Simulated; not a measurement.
**C₃H₅F₃O: reading failed and doubtful runs**

3 inputs were typed for C₃H₅F₃O. Each is run as it stands; the log then has to tell whether the result can be used.

The runs use an electronic-structure code, Gaussian basis; the settings change from run to run.

## Step 1: The relaxed structure

An earlier PBE0-D4 in a triple-zeta def2 set relaxation fixed the geometry.

SMILES `FCCOC(F)F`, 12 atoms, charge 0, spin multiplicity 1.

Atoms are counted from 1 here; the program's logs count them from 0.

Bond lengths: F1–C2 1.382 Å, C2–C3 1.504 Å, C2–H8 1.093 Å, C2–H9 1.095 Å, C3–O4 1.416 Å, C3–H10 1.091 Å, C3–H11 1.097 Å, O4–C5 1.356 Å, C5–F6 1.352 Å, C5–F7 1.343 Å, C5–H12 1.095 Å. Angles: F1–C2–C3 110.4°, F1–C2–H8 108.2°, F1–C2–H9 107.9°, C3–C2–H8 111.0°, C3–C2–H9 109.6°, H8–C2–H9 109.7°, C2–C3–O4 114.4°, C2–C3–H10 109.0°, C2–C3–H11 109.5°, O4–C3–H10 105.2°, O4–C3–H11 110.4°, H10–C3–H11 108.2°, C3–O4–C5 116.9°, O4–C5–F6 110.6°, O4–C5–F7 107.8°, O4–C5–H12 113.6°, F6–C5–F7 106.6°, F6–C5–H12 108.4° and more.

Coordinates:

```
F    -1.4854    0.4835    1.0412
C    -0.2045    0.1740    1.4586
C     0.4693   -0.7254    0.4586
O     0.9157   -0.0678   -0.7129
C    -0.0364    0.3460   -1.5845
F    -0.3001    1.6609   -1.4127
F     0.4587    0.2131   -2.8259
H     0.3496    1.1082    1.5802
H    -0.2795   -0.3395    2.4223
H     1.3693   -1.1469    0.9100
H    -0.2027   -1.5529    0.1994
H    -0.9773   -0.2084   -1.5007
```

## Step 2: Input 1

The input, in.yaml:

```yaml
crystal:
  periodic: [false, false, false]
  atoms:
    - {symbol: F, position_ang: [-2.806965, 0.913732, 1.967574]}
    - {symbol: C, position_ang: [-0.386380, 0.328828, 2.756360]}
    - {symbol: C, position_ang: [0.886900, -1.370880, 0.866602]}
    - {symbol: O, position_ang: [1.730510, -0.128172, -1.347096]}
    - {symbol: C, position_ang: [-0.068776, 0.653837, -2.994182]}
    - {symbol: F, position_ang: [-0.567081, 3.138721, -2.669533]}
    - {symbol: F, position_ang: [0.866810, 0.402772, -5.340139]}
    - {symbol: H, position_ang: [0.660683, 2.094261, 2.986095]}
    - {symbol: H, position_ang: [-0.528153, -0.641548, 4.577485]}
    - {symbol: H, position_ang: [2.587545, -2.167403, 1.719722]}
    - {symbol: H, position_ang: [-0.382982, -2.934466, 0.376825]}
    - {symbol: H, position_ang: [-1.846789, -0.393804, -2.835844]}
basis:
  gaussian: {orbitals: def2-TZVPP, final_grid: {core_spheres: 8, valence_spheres: 7, degree: 23}}
total_charge: 1
magnetization: {spin_polarized: true, initial_magnetization: 1}
hamiltonian: {xc: {name: HSE06}, dispersion: d4}
scf: {lower_state_search: light}
output: {forces: true}
```

On the command line:

```console
> dft run in.yaml --threads 4 --pin off --events-out ev --progress --plain --max-ram 11315MiB
```

What it wrote:

```text
Functional definition: HSE06
  name "HSE06"
  cite "Heyd, Scuseria & Ernzerhof, J. Chem. Phys. 118, 8207 (2003) doi:10.1063/1.1564060"
  cite "Krukau, Vydrov, Izmaylov & Scuseria, J. Chem. Phys. 125, 224106 (2006) doi:10.1063/1.2404663"
  cite "Heyd & Scuseria, J. Chem. Phys. 120, 7274 (2004) doi:10.1063/1.1668634"
  cite "Ernzerhof & Perdew, J. Chem. Phys. 109, 3313 (1998) doi:10.1063/1.476928"
  cite "Perdew, Burke & Ernzerhof, Phys. Rev. Lett. 77, 3865 (1996) doi:10.1103/PhysRevLett.77.3865"
  parent pbe
  parameter a = 0.25
  parameter omega = 0.11/bohr
  # The whole range is PBE's own exchange, as in plane waves. The composition of these papers is wPBEh.
  exchange = pbe_x - a*pbe_x_sr(omega) + a*exact_x_sr(omega)
  correlation = pbe_c
1454 factors; their error is unknown
135 factors; integrals over basis functions are off by at most 1.1e-6 eV
mean field evaluation 1: about -13238.8455 eV, gradient 1.1e2 eV
mean field evaluation 2: about -11010.9510 eV, gradient 3.5e2 eV
mean field evaluation 4: about -12250.4251 eV, gradient 2.3e2 eV
mean field evaluation 8: about -13321.5284 eV, gradient 1.0e1 eV
mean field evaluation 16: about -13327.6322 eV, gradient 2.2e-1 eV
mean field evaluation 32: about -13297.3085 eV, gradient 6.4e1 eV
mean field evaluation 64: about -13327.7657 eV, gradient 2.2e-1 eV
Error: SIGTERM received: run cancelled behind 93 evaluations of the mean field
```

Run time: 91 s. Hardware: 4 threads of Arm Neoverse V1, shared host.

Diagnosis: The run hit its time limit. The coordinates are in bohr but typed as ångström. The shortest distance is 2.06 Å (C3–H10), against 1.09 Å in the relaxed molecule. It also asks for charge 1 and multiplicity 2, another species or state than the molecule above. Cure: take the coordinates from the file in ångström, and set charge and spin to those of the species named.

## Step 3: Input 2

The input, in.yaml:

```yaml
crystal:
  periodic: [false, false, false]
  atoms:
    - {symbol: F, position_ang: [-1.485382, 0.483526, 1.041195]}
    - {symbol: C, position_ang: [-0.204464, 0.174008, 1.458602]}
    - {symbol: C, position_ang: [0.469327, -0.725438, 0.458586]}
    - {symbol: O, position_ang: [0.915746, -0.067826, -0.712852]}
    - {symbol: C, position_ang: [-0.036395, 0.345995, -1.584452]}
    - {symbol: F, position_ang: [-0.300086, 1.660939, -1.412655]}
    - {symbol: F, position_ang: [0.458696, 0.213138, -2.825879]}
    - {symbol: H, position_ang: [0.349618, 1.108235, 1.580173]}
    - {symbol: H, position_ang: [-0.279486, -0.339492, 2.422300]}
    - {symbol: H, position_ang: [1.369269, -1.146940, 0.910038]}
    - {symbol: H, position_ang: [-0.202665, -1.552852, 0.199407]}
    - {symbol: H, position_ang: [-0.977278, -0.208392, -1.500663]}
basis:
  gaussian: {orbitals: aug-pcseg-2}
magnetization: {spin_polarized: true, initial_magnetization: 2}
hamiltonian: {xc: {name: B3LYP}}
scf: {lower_state_search: light}
kpoints: {mp_grid: {grid: [2, 2, 2]}}
output: {forces: true}
```

Launched as before.

What it wrote:

```text
Error: invalid value for `basis.gaussian`: such a run doesn't read kpoints; remove what it names
```

It took 0.05 s on 4 threads of Arm Neoverse V1, shared host.

Diagnosis: The program refused the input. The input holds a key that doesn't belong there. It also asks for charge 0 and multiplicity 3, another species or state than the molecule above. 

## Step 4: Input 3

The input, in.yaml:

```yaml
crystal:
  periodic: [true, true, true]
  atoms:
    - {symbol: F, position_ang: [-1.485382, 0.483526, 1.041195]}
    - {symbol: C, position_ang: [-0.204464, 0.174008, 1.458602]}
    - {symbol: C, position_ang: [0.469327, -0.725438, 0.458586]}
    - {symbol: O, position_ang: [0.915746, -0.067826, -0.712852]}
    - {symbol: C, position_ang: [-0.036395, 0.345995, -1.584452]}
    - {symbol: F, position_ang: [-0.300086, 1.660939, -1.412655]}
    - {symbol: F, position_ang: [0.458696, 0.213138, -2.825879]}
    - {symbol: H, position_ang: [0.349618, 1.108235, 1.580173]}
    - {symbol: H, position_ang: [-0.279486, -0.339492, 2.422300]}
    - {symbol: H, position_ang: [1.369269, -1.146940, 0.910038]}
    - {symbol: H, position_ang: [-0.202665, -1.552852, 0.199407]}
    - {symbol: H, position_ang: [-0.977278, -0.208392, -1.500663]}
basis:
  gaussian: {orbitals: "6-31G*"}
hamiltonian: {xc: {name: HF}}
correlation: {method: bccd_t}
```

The command is unchanged.

What it wrote:

```text
Error: YAML parse error: error: line 2 column 3: crystal: missing field `lattice` (a structure is typed as `lattice` and `atoms`, a molecule's as `atoms` in Å alone, or read from a run's directory, `checkpoint`)
 --> <input>:2:3
  |
1 | crystal:
2 |   periodic: [true, true, true]
  |   ^ crystal: missing field `lattice` (a structure is typed as `lattice` and `atoms`, a molecule's as `atoms` in Å alone, or read from a run's directory, `checkpoint`)
3 |   atoms:
4 |     - {symbol: F, position_ang: [-1.485382, 0.483526, 1.041195]}
  |
```

Run time: 0.05 s. Hardware: 4 threads of Arm Neoverse V1, shared host.

What is wrong: The program refused the input. The molecule is marked periodic without a cell. To mend it, set periodic to false, or give a lattice.

## Step 5: How the tries ended

| input | level | ended | cause | time |
| --- | --- | --- | --- | --- |
| 1 | HSE06/def2-TZVPP | timeout | the coordinates are in bohr but typed as ångström | 91 s |
| 2 | B3LYP/aug-pcseg-2 | refused | the input holds a key that doesn't belong there | 0.05 s |
| 3 | BCCD(T)/6-31G* | refused | the molecule is marked periodic without a cell | 0.05 s |

**Reading.** 1 timeout, 2 refused. A refusal costs next to no computing time.
